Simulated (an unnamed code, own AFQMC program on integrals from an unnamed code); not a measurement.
# The niobium atom (sextet): AFQMC on the coupled-cluster ladder, def2-TZVP, part 2 of 2

unnamed code, Gaussian basis, and an in-house AFQMC program on its integrals; all values are calculated; def2-TZVP, frozen cores. The steps go on from the part before.

### Step 11. CCSDT(Q) on UHF

The input, in.yaml:

```yaml
crystal:
  periodic: [false, false, false]
  atoms:
    - {symbol: Nb, position_ang: [0.000000, 0.000000, 0.000000]}
basis:
  gaussian: {orbitals: def2-TZVP}
magnetization: {spin_polarized: true, initial_magnetization: 5}
correlation: {method: ccsdt_q, electrons: outside_noble_gas}
```

Command:

```console
$ dft run in.yaml --threads 1 --pin off --events-out ev --progress --plain --max-ram 16896MiB --backend cuda --devices 0, --max-vram 18GiB
```

Output:

```text
Functional definition: HF
  name "HF"
  cite "Fock, Z. Phys. 61, 126 (1930) doi:10.1007/BF01340294"
  parent pbe
  exchange = exact_x
  correlation = 0
350 factors; integrals over basis functions are off by at most 4.4e-8 eV
mean field evaluation 1: about -1532.2732 eV, gradient 1.0e1 eV
mean field evaluation 2: about -1532.2736 eV, gradient 1.0e1 eV
mean field evaluation 4: about -1532.7526 eV, gradient 8.3e-1 eV
mean field evaluation 8: about -1532.7646 eV, gradient 1.8e-3 eV
mean field evaluation 16: about -1532.7631 eV, gradient 6.2e-1 eV
mean field evaluation 32: about -1532.7647 eV, gradient 2.1e-5 eV
mean field evaluation 64: about -1532.7644 eV, gradient 2.8e-1 eV
mean field evaluation 96: about -1531.7770 eV, gradient 9.4e0 eV
mean field evaluation 128: about -1531.0053 eV, gradient 2.9e-4 eV
mean field evaluation 160: about -1531.2994 eV, gradient 1.0e0 eV
mean field evaluation 192: about -1532.7642 eV, gradient 1.2e-1 eV
mean field evaluation 224: about -1532.7646 eV, gradient 2.0e-3 eV
mean field evaluation 256: about -1532.7646 eV, gradient 1.3e-6 eV
mean field evaluation 288: about -1531.2259 eV, gradient 6.6e-4 eV
mean field evaluation 320: about -1532.7644 eV, gradient 2.8e-1 eV
mean field evaluation 352: about -1531.0053 eV, gradient 6.2e-3 eV
mean field evaluation 384: about -1530.6341 eV, gradient 7.7e0 eV
mean field evaluation 416: about -1531.2259 eV, gradient 4.4e-3 eV
mean field evaluation 448: about -1530.3127 eV, gradient 3.8e-1 eV
mean field evaluation 480: about -1531.2051 eV, gradient 1.3e-4 eV
mean field evaluation 512: about -1531.0388 eV, gradient 3.9e-4 eV
mean field evaluation 544: about -1529.9892 eV, gradient 2.0e0 eV
mean field evaluation 576: about -1530.1087 eV, gradient 5.7e-1 eV
mean field evaluation 608: about -1530.0869 eV, gradient 2.3e-1 eV
mean field evaluation 640: about -1530.1467 eV, gradient 1.3e0 eV
mean field evaluation 672: about -1530.0398 eV, gradient 7.3e-1 eV
mean field evaluation 704: about -1529.9529 eV, gradient 7.0e-1 eV
mean field evaluation 736: about -1530.0206 eV, gradient 4.6e-1 eV
mean field evaluation 768: about -1532.7646 eV, gradient 9.1e-4 eV
mean field evaluation 800: about -1531.2050 eV, gradient 4.2e-3 eV
mean field evaluation 832: about -1531.2259 eV, gradient 1.6e-2 eV
mean field evaluation 864: about -1531.2051 eV, gradient 8.4e-4 eV
mean field evaluation 896: about -1531.0053 eV, gradient 5.3e-3 eV
mean field evaluation 928: about -1531.0110 eV, gradient 9.8e-1 eV
mean field evaluation 960: about -1531.2051 eV, gradient 7.5e-4 eV
mean field evaluation 992: about -1530.8924 eV, gradient 5.9e-1 eV
mean field evaluation 1024: about -1530.9824 eV, gradient 8.5e-1 eV
mean field evaluation 1056: about -1531.2229 eV, gradient 3.8e-2 eV
mean field evaluation 1088: about -1532.7646 eV, gradient 3.3e-2 eV
mean field evaluation 1120: about -1530.9048 eV, gradient 7.9e-2 eV
mean field evaluation 1152: about -1531.2259 eV, gradient 7.3e-4 eV
mean field evaluation 1184: about -1531.0102 eV, gradient 1.1e-2 eV
mean field evaluation 1216: about -1531.0095 eV, gradient 1.2e-1 eV
mean field evaluation 1248: about -1531.0388 eV, gradient 9.0e-3 eV
mean field evaluation 1280: about -1530.0474 eV, gradient 2.1e-1 eV
mean field evaluation 1312: about -1530.0390 eV, gradient 3.9e-1 eV
mean field evaluation 1344: about -1531.2175 eV, gradient 6.5e-2 eV
mean field -1532.76469025 eV, -56.3280634216 hartree, gradient 8.9e-7 eV, S^2 8.754402; 30 other end points of the search recorded, 0 dependent functions left out
determinant -1532.76469025 eV, -56.3280634216 hartree, with singles and doubles -1534.04087984 eV, -56.3749625239 hartree
determinant -1532.76460185 eV, -56.3280601728 hartree, with singles and doubles -1534.04060499 eV, -56.3749524233 hartree
determinant -1531.22588258 eV, -56.2715132825 hartree, with singles and doubles -1532.11363136 eV, -56.3041374486 hartree
determinant -1531.20505194 eV, -56.2707477708 hartree, with singles and doubles -1532.10519103 eV, -56.3038272720 hartree
determinant -1531.03879702 eV, -56.2646380152 hartree, with singles and doubles -1532.55000868 eV, -56.3201740194 hartree
determinant -1531.01028910 eV, -56.2635903684 hartree, with singles and doubles -1532.01969442 eV, -56.3006853296 hartree
determinant -1531.00526837 eV, -56.2634058600 hartree, with singles and doubles -1532.02983303 eV, -56.3010579168 hartree
determinant -1530.89973807 eV, -56.2595276928 hartree, with singles and doubles -1531.94148371 eV, -56.2978111390 hartree
determinant -1530.29827665 eV, -56.2374243936 hartree, with singles and doubles -1531.45441820 eV, -56.2799118116 hartree
determinant -1530.05634503 eV, -56.2285335704 hartree, with singles and doubles -1531.23509065 eV, -56.2718516731 hartree
determinant -1530.00686540 eV, -56.2267152277 hartree, with singles and doubles -1531.41303769 eV, -56.2783911059 hartree
determinant -1529.93428282 eV, -56.2240478670 hartree, with singles and doubles -1531.07977166 eV, -56.2661438053 hartree
determinant -1532.76469025 eV, -56.3280634216 hartree, with singles and doubles -1534.03930863 eV, -56.3749047829 hartree
determinant -1532.76460185 eV, -56.3280601728 hartree, with singles and doubles -1534.03888665 eV, -56.3748892754 hartree
4 core orbitals not correlated: weight in the atoms' cores, before any rotation towards them, 0.999 or more for the frozen orbitals, at most 0.000 for the correlated occupied ones
reference -1532.76469025 eV, -56.3280634216 hartree; 5, 0 occupied and 31, 36 virtual orbitals, 350 factors
second order -1.06967207 eV of doubles, -0.00000000 eV of singles
cycle   1  -1.23146278 eV  change   -1.6e-1 eV  update   3.1e-2
cycle   2  -1.29090692 eV  change   -5.9e-2 eV  update   1.5e-2
cycle   3  -1.29683097 eV  change   -5.9e-3 eV  update   6.1e-3
cycle   4  -1.29735707 eV  change   -5.3e-4 eV  update   1.8e-3
cycle   5  -1.29741638 eV  change   -5.9e-5 eV  update   6.4e-4
cycle   6  -1.29773209 eV  change   -3.2e-4 eV  update   3.9e-4
cycle   7  -1.29780899 eV  change   -7.7e-5 eV  update   2.6e-4
cycle   8  -1.29760091 eV  change    2.1e-4 eV  update   1.2e-4
cycle   9  -1.29767070 eV  change   -7.0e-5 eV  update   6.2e-5
cycle  10  -1.29765871 eV  change    1.2e-5 eV  update   3.4e-5
cycle  11  -1.29765771 eV  change    1.0e-6 eV  update   1.5e-5
cycle  12  -1.29765716 eV  change    5.5e-7 eV  update   7.0e-6
cycle  13  -1.29765788 eV  change   -7.2e-7 eV  update   3.5e-6
cycle  14  -1.29765763 eV  change    2.5e-7 eV  update   1.2e-6
cycle  15  -1.29765740 eV  change    2.4e-7 eV  update   2.4e-7
perturbative correction -0.00067387 eV, -0.0000247643 hartree
Total energy: -1534.06302152 eV, -56.3757762156 hartree
```

Run time: 32 s. Hardware: 1 × NVIDIA H100 80GB HBM3 with 1 thread of AMD EPYC 7R13 (Zen 3), shared host; peak host memory 1.6 GiB.

From the report: ⟨S²⟩ of the determinant 8.754 (pure sextet: 8.75); correlation -1.2983 eV; T1 0.008; largest double amplitude 0.04.

### Step 12. CCSDTQ on UHF

Edit in.yaml of step 11 so:

```diff
@@ -7,2 +7,2 @@
 magnetization: {spin_polarized: true, initial_magnetization: 5}
-correlation: {method: ccsdt_q, electrons: outside_noble_gas}
+correlation: {method: ccsdtq, electrons: outside_noble_gas}
```

The command is unchanged.

Output:

```text
Functional definition: HF
  name "HF"
  cite "Fock, Z. Phys. 61, 126 (1930) doi:10.1007/BF01340294"
  parent pbe
  exchange = exact_x
  correlation = 0
350 factors; integrals over basis functions are off by at most 4.4e-8 eV
mean field evaluation 1: about -1532.2732 eV, gradient 1.0e1 eV
mean field evaluation 2: about -1532.2736 eV, gradient 1.0e1 eV
mean field evaluation 4: about -1532.7526 eV, gradient 8.3e-1 eV
mean field evaluation 8: about -1532.7646 eV, gradient 1.8e-3 eV
mean field evaluation 16: about -1532.7631 eV, gradient 6.2e-1 eV
mean field evaluation 32: about -1532.7647 eV, gradient 2.1e-5 eV
mean field evaluation 64: about -1532.7644 eV, gradient 2.8e-1 eV
mean field evaluation 96: about -1531.7770 eV, gradient 9.4e0 eV
mean field evaluation 128: about -1531.0053 eV, gradient 2.9e-4 eV
mean field evaluation 160: about -1531.2994 eV, gradient 1.0e0 eV
mean field evaluation 192: about -1532.7642 eV, gradient 1.2e-1 eV
mean field evaluation 224: about -1532.7646 eV, gradient 2.0e-3 eV
mean field evaluation 256: about -1532.7646 eV, gradient 1.3e-6 eV
mean field evaluation 288: about -1531.2259 eV, gradient 6.6e-4 eV
mean field evaluation 320: about -1532.7644 eV, gradient 2.8e-1 eV
mean field evaluation 352: about -1531.0053 eV, gradient 6.2e-3 eV
mean field evaluation 384: about -1530.6341 eV, gradient 7.7e0 eV
mean field evaluation 416: about -1531.2259 eV, gradient 4.4e-3 eV
mean field evaluation 448: about -1530.3127 eV, gradient 3.8e-1 eV
mean field evaluation 480: about -1531.2051 eV, gradient 1.3e-4 eV
mean field evaluation 512: about -1531.0388 eV, gradient 3.9e-4 eV
mean field evaluation 544: about -1529.9892 eV, gradient 2.0e0 eV
mean field evaluation 576: about -1530.1087 eV, gradient 5.7e-1 eV
mean field evaluation 608: about -1530.0869 eV, gradient 2.3e-1 eV
mean field evaluation 640: about -1530.1467 eV, gradient 1.3e0 eV
mean field evaluation 672: about -1530.0398 eV, gradient 7.3e-1 eV
mean field evaluation 704: about -1529.9529 eV, gradient 7.0e-1 eV
mean field evaluation 736: about -1530.0206 eV, gradient 4.6e-1 eV
mean field evaluation 768: about -1532.7646 eV, gradient 9.1e-4 eV
mean field evaluation 800: about -1531.2050 eV, gradient 4.2e-3 eV
mean field evaluation 832: about -1531.2259 eV, gradient 1.6e-2 eV
mean field evaluation 864: about -1531.2051 eV, gradient 8.4e-4 eV
mean field evaluation 896: about -1531.0053 eV, gradient 5.3e-3 eV
mean field evaluation 928: about -1531.0110 eV, gradient 9.8e-1 eV
mean field evaluation 960: about -1531.2051 eV, gradient 7.5e-4 eV
mean field evaluation 992: about -1530.8924 eV, gradient 5.9e-1 eV
mean field evaluation 1024: about -1530.9824 eV, gradient 8.5e-1 eV
mean field evaluation 1056: about -1531.2229 eV, gradient 3.8e-2 eV
mean field evaluation 1088: about -1532.7646 eV, gradient 3.3e-2 eV
mean field evaluation 1120: about -1530.9048 eV, gradient 7.9e-2 eV
mean field evaluation 1152: about -1531.2259 eV, gradient 7.3e-4 eV
mean field evaluation 1184: about -1531.0102 eV, gradient 1.1e-2 eV
mean field evaluation 1216: about -1531.0095 eV, gradient 1.2e-1 eV
mean field evaluation 1248: about -1531.0388 eV, gradient 9.0e-3 eV
mean field evaluation 1280: about -1530.0474 eV, gradient 2.1e-1 eV
mean field evaluation 1312: about -1530.0390 eV, gradient 3.9e-1 eV
mean field evaluation 1344: about -1531.2175 eV, gradient 6.5e-2 eV
mean field -1532.76469025 eV, -56.3280634216 hartree, gradient 8.9e-7 eV, S^2 8.754402; 30 other end points of the search recorded, 0 dependent functions left out
determinant -1532.76469025 eV, -56.3280634216 hartree, with singles and doubles -1534.04087984 eV, -56.3749625239 hartree
determinant -1532.76460185 eV, -56.3280601728 hartree, with singles and doubles -1534.04060499 eV, -56.3749524233 hartree
determinant -1531.22588258 eV, -56.2715132825 hartree, with singles and doubles -1532.11363136 eV, -56.3041374486 hartree
determinant -1531.20505194 eV, -56.2707477708 hartree, with singles and doubles -1532.10519103 eV, -56.3038272720 hartree
determinant -1531.03879702 eV, -56.2646380152 hartree, with singles and doubles -1532.55000868 eV, -56.3201740194 hartree
determinant -1531.01028910 eV, -56.2635903684 hartree, with singles and doubles -1532.01969442 eV, -56.3006853296 hartree
determinant -1531.00526837 eV, -56.2634058600 hartree, with singles and doubles -1532.02983303 eV, -56.3010579168 hartree
determinant -1530.89973807 eV, -56.2595276928 hartree, with singles and doubles -1531.94148371 eV, -56.2978111390 hartree
determinant -1530.29827665 eV, -56.2374243936 hartree, with singles and doubles -1531.45441820 eV, -56.2799118116 hartree
determinant -1530.05634503 eV, -56.2285335704 hartree, with singles and doubles -1531.23509065 eV, -56.2718516731 hartree
determinant -1530.00686540 eV, -56.2267152277 hartree, with singles and doubles -1531.41303769 eV, -56.2783911059 hartree
determinant -1529.93428282 eV, -56.2240478670 hartree, with singles and doubles -1531.07977166 eV, -56.2661438053 hartree
determinant -1532.76469025 eV, -56.3280634216 hartree, with singles and doubles -1534.03930863 eV, -56.3749047829 hartree
determinant -1532.76460185 eV, -56.3280601728 hartree, with singles and doubles -1534.03888665 eV, -56.3748892754 hartree
4 core orbitals not correlated: weight in the atoms' cores, before any rotation towards them, 0.999 or more for the frozen orbitals, at most 0.000 for the correlated occupied ones
reference -1532.76469025 eV, -56.3280634216 hartree; 5, 0 occupied and 31, 36 virtual orbitals, 350 factors
second order -1.06967207 eV of doubles, -0.00000000 eV of singles
cycle   1  -1.23146278 eV  change   -1.6e-1 eV  update   3.1e-2
cycle   2  -1.29195471 eV  change   -6.0e-2 eV  update   1.5e-2
cycle   3  -1.29643781 eV  change   -4.5e-3 eV  update   6.2e-3
cycle   4  -1.29859805 eV  change   -2.2e-3 eV  update   2.1e-3
cycle   5  -1.29821121 eV  change    3.9e-4 eV  update   8.7e-4
cycle   6  -1.29848354 eV  change   -2.7e-4 eV  update   4.4e-4
cycle   7  -1.29868272 eV  change   -2.0e-4 eV  update   3.0e-4
cycle   8  -1.29847099 eV  change    2.1e-4 eV  update   1.6e-4
cycle   9  -1.29851011 eV  change   -3.9e-5 eV  update   7.7e-5
cycle  10  -1.29851032 eV  change   -2.0e-7 eV  update   4.6e-5
cycle  11  -1.29850273 eV  change    7.6e-6 eV  update   2.5e-5
cycle  12  -1.29850113 eV  change    1.6e-6 eV  update   1.4e-5
cycle  13  -1.29850157 eV  change   -4.5e-7 eV  update   8.0e-6
cycle  14  -1.29850099 eV  change    5.8e-7 eV  update   4.0e-6
cycle  15  -1.29850006 eV  change    9.3e-7 eV  update   1.3e-6
cycle  16  -1.29850002 eV  change    3.6e-8 eV  update   2.8e-7
Total energy: -1534.06319028 eV, -56.3757824172 hartree
```

It took 49 s on 1 × NVIDIA H100 80GB HBM3 with 1 thread of AMD EPYC 7R13 (Zen 3), shared host; peak host memory 1.6 GiB.

From the report: ⟨S²⟩ of the determinant 8.754 (pure sextet: 8.75); correlation -1.2985 eV; T1 0.008; largest double amplitude 0.04.

### Step 13. Phaseless AFQMC, CISD trial on UHF

It reads the integrals that the CCSD(T) run on this determinant wrote.

Command:

```console
$ afqmc ham --method phaseless --trial cisd --walkers 4000 --populations 20 --least-time 60 --time-step 0.005 --steps-per-block 50 --equilibration-blocks 40 --max-blocks 4000 --target-error 8e-05 --factor-cut 1e-05 --start spin_pure --seed 5053 --release-times 0.24,0.5,1,1.5 --release-step 0.02 --release-every 3 --taylor-order 6
```

Output:

```text
orbitals 36  electrons 5 0  factors 237 of 237
reference energy -56.32806336 Eh
CCSD correlation -0.04684157 Eh in 10 cycles, weight of the determinant in the CISD state 0.9715
energy of the start -56.374902 Eh
 block  time / (1/Eh)  mean weight  energy / Eh
     1     0.250  0.9999  -56.374858
     2     0.500  1.0001  -56.374951
     3     0.750  1.0001  -56.375048
     4     1.000  0.9999  -56.375155
     5     1.250  1.0001  -56.375261
     6     1.500  1.0000  -56.375329
     7     1.750  1.0000  -56.375368
     8     2.000  0.9999  -56.375369
     9     2.250  1.0000  -56.375406
    10     2.500  1.0000  -56.375411
    11     2.750  0.9998  -56.375435
    13     3.250  0.9999  -56.375476
    15     3.750  0.9999  -56.375474
    17     4.250  1.0000  -56.375552
    19     4.750  1.0000  -56.375481
    21     5.250  1.0000  -56.375599
    23     5.750  1.0000  -56.375522
    25     6.250  0.9998  -56.375553
    27     6.750  1.0002  -56.375613
    29     7.250  1.0001  -56.375566
    31     7.750  1.0000  -56.375543
    33     8.250  1.0001  -56.375572
    35     8.750  1.0002  -56.375526
    37     9.250  1.0002  -56.375472
    39     9.750  0.9999  -56.375365
    41    10.250  1.0001  -56.375558
    43    10.750  1.0001  -56.375538
    45    11.250  1.0000  -56.375555
    47    11.750  0.9998  -56.375497
    49    12.250  1.0002  -56.375473
    51    12.750  0.9998  -56.375472
    53    13.250  0.9995  -56.375547
    55    13.750  0.9999  -56.375516
    57    14.250  0.9996  -56.375485
    59    14.750  1.0000  -56.375424
    61    15.250  0.9996  -56.375393
    63    15.750  1.0000  -56.378369
    65    16.250  1.0001  -56.375595
    67    16.750  0.9999  -56.375287
    69    17.250  0.9999  -56.375323
    71    17.750  1.0000  -56.375304
    73    18.250  0.9997  -56.375508
    75    18.750  1.0003  -56.375612
    77    19.250  1.0002  -56.375511
    79    19.750  1.0001  -56.375456
    81    20.250  0.9999  -56.375503
    83    20.750  0.9999  -56.375309
    85    21.250  1.0002  -56.375400
    87    21.750  1.0001  -56.375378
    89    22.250  0.9999  -56.375450
error from the spread of 20 populations
released: time / (1/Eh)  energy / Eh  error  mean overlap
  0.24  -56.375519  0.000027  1.0004
  0.50  -56.375567  0.000027  1.0013
  1.00  -56.375539  0.000046  1.0014
  1.50  -56.376200  0.000540  1.0018
energy -56.375525 +/- 0.000063 Eh
```

Hardware: 1 × NVIDIA H100 80GB HBM3 with 2 threads of AMD EPYC 7R13 (Zen 3), shared host.

Energy -1534.0562 ± 0.0017 eV. Caveats: constraint bias not in the error.

### Step 14. Phaseless AFQMC, single-determinant trial on UHF

It reads the integrals that the CCSD(T) run on this determinant wrote.

Command:

```console
$ afqmc ham --method phaseless --trial hf --walkers 4000 --populations 20 --least-time 40 --time-step 0.005 --steps-per-block 20 --equilibration-blocks 160 --max-blocks 4000 --target-error 0.00042 --factor-cut 1e-05 --start spin_pure --seed 7351 --taylor-order 6
```

Output:

```text
orbitals 36  electrons 5 0  factors 237 of 237
reference energy -56.32806336 Eh
CCSD correlation -0.04684157 Eh in 10 cycles, weight of the determinant in the CISD state 0.9715
energy of the start -56.328063 Eh
 block  time / (1/Eh)  mean weight  energy / Eh
     1     0.100  1.0002  -56.337096
     2     0.200  1.0002  -56.344019
     3     0.300  1.0003  -56.349709
     4     0.400  1.0002  -56.354165
     5     0.500  1.0003  -56.357181
     6     0.600  1.0000  -56.360236
     7     0.700  1.0003  -56.362401
     8     0.800  1.0002  -56.364684
     9     0.900  1.0000  -56.366540
    10     1.000  1.0004  -56.367959
    13     1.300  1.0001  -56.370785
    19     1.900  1.0000  -56.373403
    25     2.500  0.9999  -56.372135
    31     3.100  1.0001  -56.373501
    37     3.700  1.0000  -56.374241
    43     4.300  1.0001  -56.375693
    49     4.900  0.9999  -56.374986
    55     5.500  0.9999  -56.374547
    61     6.100  1.0002  -56.374591
    67     6.700  0.9999  -56.373094
    73     7.300  1.0000  -56.373575
    79     7.900  1.0000  -56.374823
    85     8.500  0.9998  -56.373939
    91     9.100  1.0001  -56.375382
    97     9.700  0.9999  -56.374125
   103    10.300  1.0000  -56.373411
   109    10.900  1.0001  -56.375367
   115    11.500  1.0001  -56.372659
   121    12.100  1.0001  -56.373455
   127    12.700  1.0000  -56.372387
   133    13.300  0.9999  -56.373127
   139    13.900  0.9999  -56.372990
   145    14.500  1.0000  -56.374157
   151    15.100  0.9997  -56.372130
   157    15.700  1.0002  -56.370500
   163    16.300  1.0000  -56.371328
   169    16.900  1.0000  -56.371655
   175    17.500  1.0001  -56.373653
   181    18.100  1.0000  -56.372695
   187    18.700  1.0001  -56.375400
   193    19.300  1.0003  -56.373671
   199    19.900  1.0001  -56.371444
   205    20.500  1.0000  -56.372181
   211    21.100  0.9996  -56.373076
   217    21.700  0.9999  -56.371245
   223    22.300  1.0003  -56.373050
   229    22.900  1.0001  -56.371857
   235    23.500  1.0000  -56.373892
error from the spread of 20 populations
energy -56.372666 +/- 0.000266 Eh
```

Hardware: 1 × NVIDIA H100 80GB HBM3 with 2 threads of AMD EPYC 7R13 (Zen 3), shared host.

Energy -1533.9784 ± 0.0072 eV. Caveats: constraint bias not in the error.

### Step 15. AFQMC on the ladder

The full CI on restricted orbitals is not used as the yardstick for these unrestricted rows.

On the UHF determinant, counted from CCSDTQ (a yardstick, not exact):

```tsv
level	energy (eV)	from CCSDTQ (meV)	statistical error (meV)
HF	-1532.7647	+1298.5	
MP2	-1533.8344	+228.8	
CCSD	-1534.0393	+23.9	
CCSD(T)	-1534.0564	+6.8	
CCSDT(Q)	-1534.0630	+0.2	
CCSDTQ	-1534.0632	0.0	
Phaseless AFQMC, CISD trial, step 0.005, 4000 walkers	-1534.0562	+7.0	1.7
Phaseless AFQMC, single-determinant trial, step 0.005, 4000 walkers	-1533.9784	+84.8	7.2
```

The functionals' totals stand on their own zeros and serve differences with other points: PBE -1546.675 eV; r2SCAN -1547.248 eV; PBE0 -1546.138 eV; B3LYP -1546.719 eV; wB97M-V -1543.781 eV; B2PLYP -1541.412 eV.

### Step 16. Outcome

This closing draws on all 2 parts.

| quantity | value |
| --- | --- |
| CCSD(T) on UHF from CCSDTQ | +6.8 meV |
| Phaseless AFQMC, CISD trial on UHF from CCSDTQ | +7.0 ± 1.7 meV |
| Phaseless AFQMC, single-determinant trial on UHF from CCSDTQ | +84.8 ± 7.2 meV |

On UHF the phaseless walk with the CISD trial lies +7.0 meV from CCSDTQ, 4 times its error bar. A single-determinant trial moves the result by +77.8 meV. Error bars are statistical and leave out the constraint, the time step and what remains of the start. Nb carries a core potential, and spin-orbit coupling is left out.
